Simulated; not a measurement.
# CH₇AsSi: a spread of methods and bases

Aim: run CH₇AsSi under a spread of inputs, and see what each costs and gives.

Method: the settings change from run to run; program: unnamed code, Gaussian basis.

### 1 The molecule

An earlier PBE0-D4 in a triple-zeta def2 set relaxation fixed the geometry.

SMILES `[SiH3]C[AsH2]`, 10 atoms, charge 0, spin multiplicity 1.

Atoms are counted from 1 here; the program's logs count them from 0.

Bond lengths: Si1–C2 1.867 Å, Si1–H4 1.491 Å, Si1–H5 1.487 Å, Si1–H6 1.487 Å, C2–As3 1.981 Å, C2–H7 1.093 Å, C2–H8 1.093 Å, As3–H9 1.526 Å, As3–H10 1.526 Å. Angles: C2–Si1–H4 111.7°, C2–Si1–H5 109.7°, C2–Si1–H6 109.7°, H4–Si1–H5 108.4°, H4–Si1–H6 108.4°, H5–Si1–H6 108.8°, Si1–C2–As3 114.3°, Si1–C2–H7 111.0°, Si1–C2–H8 111.0°, As3–C2–H7 106.7°, As3–C2–H8 106.7°, H7–C2–H8 106.8°, C2–As3–H9 95.8°, C2–As3–H10 95.8°, H9–As3–H10 91.5°.

Coordinates:

```xyz
10

Si   -1.0010    0.5414   -0.4679
C     0.1169   -0.9238   -0.1673
As    1.7302   -0.5110    0.9049
H    -2.1956    0.1666   -1.2773
H    -0.2537    1.6011   -1.1959
H    -1.4680    1.0911    0.8326
H    -0.4145   -1.7202    0.3600
H     0.4681   -1.3485   -1.1114
H     1.0015    0.2917    1.9783
H     2.0991    0.7606    0.1469
```

### 2 HSE06/aug-cc-pVTZ

Set apart from the defaults: density fitting with def2-universal-jkfit, D3(BJ) with three-body dispersion, high accuracy.

in.yaml reads:

```yaml
crystal:
  periodic: [false, false, false]
  atoms:
    - {symbol: Si, position_ang: [-1.000950, 0.541432, -0.467876]}
    - {symbol: C, position_ang: [0.116945, -0.923758, -0.167297]}
    - {symbol: As, position_ang: [1.730187, -0.510955, 0.904881]}
    - {symbol: H, position_ang: [-2.195552, 0.166645, -1.277287]}
    - {symbol: H, position_ang: [-0.253659, 1.601090, -1.195922]}
    - {symbol: H, position_ang: [-1.468006, 1.091060, 0.832551]}
    - {symbol: H, position_ang: [-0.414531, -1.720233, 0.360024]}
    - {symbol: H, position_ang: [0.468070, -1.348456, -1.111356]}
    - {symbol: H, position_ang: [1.001514, 0.291677, 1.978278]}
    - {symbol: H, position_ang: [2.099083, 0.760599, 0.146903]}
basis:
  gaussian: {orbitals: aug-cc-pVTZ, fitting: {mean_field: def2-universal-jkfit}}
hamiltonian: {xc: {name: HSE06}, dispersion: d3bjatm}
accuracy: high
output: {forces: true}
```

Started as:

```sh
$ dft run in.yaml --threads 2 --pin off --events-out ev --progress --plain --max-ram 4352MiB
```

What it wrote, cut to the lines that bear on the results:

```text
Functional definition: HSE06
  name "HSE06"
  cite "Heyd, Scuseria & Ernzerhof, J. Chem. Phys. 118, 8207 (2003) doi:10.1063/1.1564060"
  cite "Krukau, Vydrov, Izmaylov & Scuseria, J. Chem. Phys. 125, 224106 (2006) doi:10.1063/1.2404663"
  cite "Heyd & Scuseria, J. Chem. Phys. 120, 7274 (2004) doi:10.1063/1.1668634"
  cite "Ernzerhof & Perdew, J. Chem. Phys. 109, 3313 (1998) doi:10.1063/1.476928"
  cite "Perdew, Burke & Ernzerhof, Phys. Rev. Lett. 77, 3865 (1996) doi:10.1103/PhysRevLett.77.3865"
  parent pbe
[...]
  # The whole range is PBE's own exchange, as in plane waves. The composition of these papers is wPBEh.
[...]
595 factors; integrals over basis functions are off by at most 1.1e0 eV
595 factors; integrals over basis functions are off by at most 7.3e-7 eV
[...]
mean field -69859.26895042 eV, -2567.2807816148 hartree, gradient 2.2e-8 eV, S^2 0.000000; 0 other end points of the search recorded, 0 dependent functions left out
[...]
reference -69859.26895908 eV, -2567.2807819328 hartree; 30, 30 occupied and 286, 286 virtual orbitals, 595 factors
Total energy: -69859.42911209 eV, -2567.2866674474 hartree
Atom 0 at    -1.000950     0.541432    -0.467876 Å, force    -0.037180     0.034902    -0.013495 eV/Å
Atom 1 at     0.116945    -0.923758    -0.167297 Å, force     0.050208    -0.117594     0.000407 eV/Å
Atom 2 at     1.730187    -0.510955     0.904881 Å, force     0.003557     0.010362     0.004817 eV/Å
Atom 3 at    -2.195552     0.166645    -1.277287 Å, force    -0.042467    -0.007882    -0.027467 eV/Å
Atom 4 at    -0.253659     1.601090    -1.195922 Å, force     0.022168     0.038792    -0.023056 eV/Å
Atom 5 at    -1.468006     1.091060     0.832551 Å, force    -0.016818     0.022308     0.041838 eV/Å
Atom 6 at    -0.414531    -1.720233     0.360024 Å, force     0.016259     0.017892    -0.013783 eV/Å
Atom 7 at     0.468070    -1.348456    -1.111356 Å, force    -0.007342     0.007868     0.025661 eV/Å
Atom 8 at     1.001514     0.291677     1.978278 Å, force     0.006631    -0.002850     0.001093 eV/Å
Atom 9 at     2.099083     0.760599     0.146903 Å, force     0.004984    -0.003799     0.003984 eV/Å
Dipole moment:    -0.044345    -0.105766    -0.053025 e Å
```

Wall time 26 s (2 threads of Arm Neoverse V1, shared host); peak memory 1.1 GiB.

Largest force 0.128 eV/Å, dipole 0.61 D.

### 3 HSE06/pcseg-2

Options: coordinates scaled by 1.25, relativity set to none.

in.yaml reads:

```yaml
crystal:
  periodic: [false, false, false]
  atoms:
    - {symbol: Si, position_ang: [-1.251188, 0.676790, -0.584845]}
    - {symbol: C, position_ang: [0.146181, -1.154697, -0.209121]}
    - {symbol: As, position_ang: [2.162734, -0.638693, 1.131101]}
    - {symbol: H, position_ang: [-2.744440, 0.208306, -1.596609]}
    - {symbol: H, position_ang: [-0.317074, 2.001363, -1.494903]}
    - {symbol: H, position_ang: [-1.835008, 1.363825, 1.040688]}
    - {symbol: H, position_ang: [-0.518163, -2.150291, 0.450030]}
    - {symbol: H, position_ang: [0.585087, -1.685571, -1.389195]}
    - {symbol: H, position_ang: [1.251892, 0.364596, 2.472848]}
    - {symbol: H, position_ang: [2.623853, 0.950748, 0.183628]}
basis:
  gaussian: {orbitals: pcseg-2}
hamiltonian: {xc: {name: HSE06}, pseudopotentials: {relativity: none}}
output: {forces: true}
```

Launched as before.

What it wrote, cut to the lines that bear on the results:

```text
Functional definition: HSE06
  name "HSE06"
  cite "Heyd, Scuseria & Ernzerhof, J. Chem. Phys. 118, 8207 (2003) doi:10.1063/1.1564060"
  cite "Krukau, Vydrov, Izmaylov & Scuseria, J. Chem. Phys. 125, 224106 (2006) doi:10.1063/1.2404663"
  cite "Heyd & Scuseria, J. Chem. Phys. 120, 7274 (2004) doi:10.1063/1.1668634"
  cite "Ernzerhof & Perdew, J. Chem. Phys. 109, 3313 (1998) doi:10.1063/1.476928"
  cite "Perdew, Burke & Ernzerhof, Phys. Rev. Lett. 77, 3865 (1996) doi:10.1103/PhysRevLett.77.3865"
  parent pbe
[...]
  # The whole range is PBE's own exchange, as in plane waves. The composition of these papers is wPBEh.
[...]
1223 factors; their error is unknown
88 factors; integrals over basis functions are off by at most 1.6e-6 eV
[...]
Atom 0 at    -1.251188     0.676790    -0.584845 Å, force     0.147299     0.022839     0.093500 eV/Å
Atom 1 at     0.146181    -1.154697    -0.209121 Å, force    -0.507370    -1.739137    -0.743368 eV/Å
Atom 2 at     2.162734    -0.638693     1.131101 Å, force    -2.900602     3.341415    -0.882342 eV/Å
Atom 3 at    -2.744440     0.208306    -1.596609 Å, force     2.500895     0.741993     1.683797 eV/Å
Atom 4 at    -0.317074     2.001363    -1.494903 Å, force    -1.556781    -2.267361     1.546318 eV/Å
Atom 5 at    -1.835008     1.363825     1.040688 Å, force     1.010614    -1.189209    -2.742390 eV/Å
Atom 6 at    -0.518163    -2.150291     0.450030 Å, force     2.172819     3.308446    -2.097377 eV/Å
Atom 7 at     0.585087    -1.685571    -1.389195 Å, force    -1.397045     1.804550     3.854496 eV/Å
Atom 8 at     1.251892     0.364596     2.472848 Å, force     1.365591    -1.541629    -2.192506 eV/Å
Atom 9 at     2.623853     0.950748     0.183628 Å, force    -0.835420    -2.481907     1.479872 eV/Å
Dipole moment:     0.067775    -0.166729    -0.001635 e Å
```

Run time: 7.5 s. Hardware: 2 threads of Arm Neoverse V1, shared host; peak memory 0.49 GiB.

Largest force 4.512 eV/Å, dipole 0.86 D.

### 4 PBEsol/cc-pVTZ-DK

Options: atoms shaken by 0.15 Å, D3(BJ) dispersion.

in.yaml reads:

```yaml
crystal:
  periodic: [false, false, false]
  atoms:
    - {symbol: Si, position_ang: [-0.900426, 0.664793, -0.708152]}
    - {symbol: C, position_ang: [0.266443, -0.942810, -0.008838]}
    - {symbol: As, position_ang: [1.510743, -0.334150, 0.594368]}
    - {symbol: H, position_ang: [-2.040651, 0.170848, -1.138056]}
    - {symbol: H, position_ang: [-0.352273, 1.418017, -1.338283]}
    - {symbol: H, position_ang: [-1.363034, 0.932012, 1.216614]}
    - {symbol: H, position_ang: [-0.734892, -1.638858, 0.437536]}
    - {symbol: H, position_ang: [0.361982, -1.017378, -1.110125]}
    - {symbol: H, position_ang: [1.048152, 0.341108, 1.918204]}
    - {symbol: H, position_ang: [2.183721, 0.848758, 0.188478]}
basis:
  gaussian: {orbitals: cc-pVTZ-DK}
hamiltonian: {xc: {name: PBEsol}, dispersion: d3bj}
```

Same command.

What it wrote:

```text
Functional definition: PBEsol
  name "PBEsol"
  cite "Perdew et al., Phys. Rev. Lett. 100, 136406 (2008) doi:10.1103/PhysRevLett.100.136406"
  cite "Perdew, Burke & Ernzerhof, Phys. Rev. Lett. 77, 3865 (1996) doi:10.1103/PhysRevLett.77.3865"
  parent pbesol
  exchange = pbesol_x
  correlation = pbesol_c
1228 factors; their error is unknown
mean field evaluation 1: about -70467.0357 eV, gradient 6.6e1 eV
mean field evaluation 2: about -70431.0650 eV, gradient 1.1e2 eV
mean field evaluation 4: about -70476.7112 eV, gradient 1.1e1 eV
mean field evaluation 8: about -70476.9707 eV, gradient 2.7e-1 eV
mean field evaluation 16: about -70476.9290 eV, gradient 1.2e-3 eV
mean field -70476.92902624 eV, -2589.9793707362 hartree, gradient 7.1e-5 eV, S^2 0.000000; 0 other end points of the search recorded, 0 dependent functions left out
reference -70476.92906651 eV, -2589.9793722160 hartree; 30, 30 occupied and 175, 175 virtual orbitals, 1228 factors
Total energy: -70477.03029403 eV, -2589.9830922588 hartree
Relativity: scalar
```

Wall time 3.6 s (2 threads of Arm Neoverse V1, shared host); peak memory 0.25 GiB.

### 5 HSE06/STO-3G

Set apart from the defaults: charge +1, multiplicity 2, D3(BJ) dispersion, high accuracy.

in.yaml reads:

```yaml
crystal:
  periodic: [false, false, false]
  atoms:
    - {symbol: Si, position_ang: [-1.000950, 0.541432, -0.467876]}
    - {symbol: C, position_ang: [0.116945, -0.923758, -0.167297]}
    - {symbol: As, position_ang: [1.730187, -0.510955, 0.904881]}
    - {symbol: H, position_ang: [-2.195552, 0.166645, -1.277287]}
    - {symbol: H, position_ang: [-0.253659, 1.601090, -1.195922]}
    - {symbol: H, position_ang: [-1.468006, 1.091060, 0.832551]}
    - {symbol: H, position_ang: [-0.414531, -1.720233, 0.360024]}
    - {symbol: H, position_ang: [0.468070, -1.348456, -1.111356]}
    - {symbol: H, position_ang: [1.001514, 0.291677, 1.978278]}
    - {symbol: H, position_ang: [2.099083, 0.760599, 0.146903]}
basis:
  gaussian: {orbitals: STO-3G}
total_charge: 1
magnetization: {spin_polarized: true, initial_magnetization: 1}
hamiltonian: {xc: {name: HSE06}, dispersion: d3bj}
accuracy: high
```

The command is unchanged.

What it wrote, cut to the lines that bear on the results:

```text
Functional definition: HSE06
  name "HSE06"
  cite "Heyd, Scuseria & Ernzerhof, J. Chem. Phys. 118, 8207 (2003) doi:10.1063/1.1564060"
  cite "Krukau, Vydrov, Izmaylov & Scuseria, J. Chem. Phys. 125, 224106 (2006) doi:10.1063/1.2404663"
  cite "Heyd & Scuseria, J. Chem. Phys. 120, 7274 (2004) doi:10.1063/1.1668634"
  cite "Ernzerhof & Perdew, J. Chem. Phys. 109, 3313 (1998) doi:10.1063/1.476928"
  cite "Perdew, Burke & Ernzerhof, Phys. Rev. Lett. 77, 3865 (1996) doi:10.1103/PhysRevLett.77.3865"
  parent pbe
[...]
  # The whole range is PBE's own exchange, as in plane waves. The composition of these papers is wPBEh.
[...]
679 factors; integrals over basis functions are off by at most 5.6e-9 eV
81 factors; integrals over basis functions are off by at most 1.2e-9 eV
[...]
mean field -69060.17955185 eV, -2537.9147878597 hartree, gradient 1.4e-8 eV, S^2 0.751854; 0 other end points of the search recorded, 0 dependent functions left out
reference -69060.17955432 eV, -2537.9147879504 hartree; 30, 29 occupied and 9, 10 virtual orbitals, 679 factors
Total energy: -69060.33995109 eV, -2537.9206824230 hartree
```

It took 3.8 s on 2 threads of Arm Neoverse V1, shared host.

⟨S²⟩ 0.752.

(Continued in part 2 of 2.)
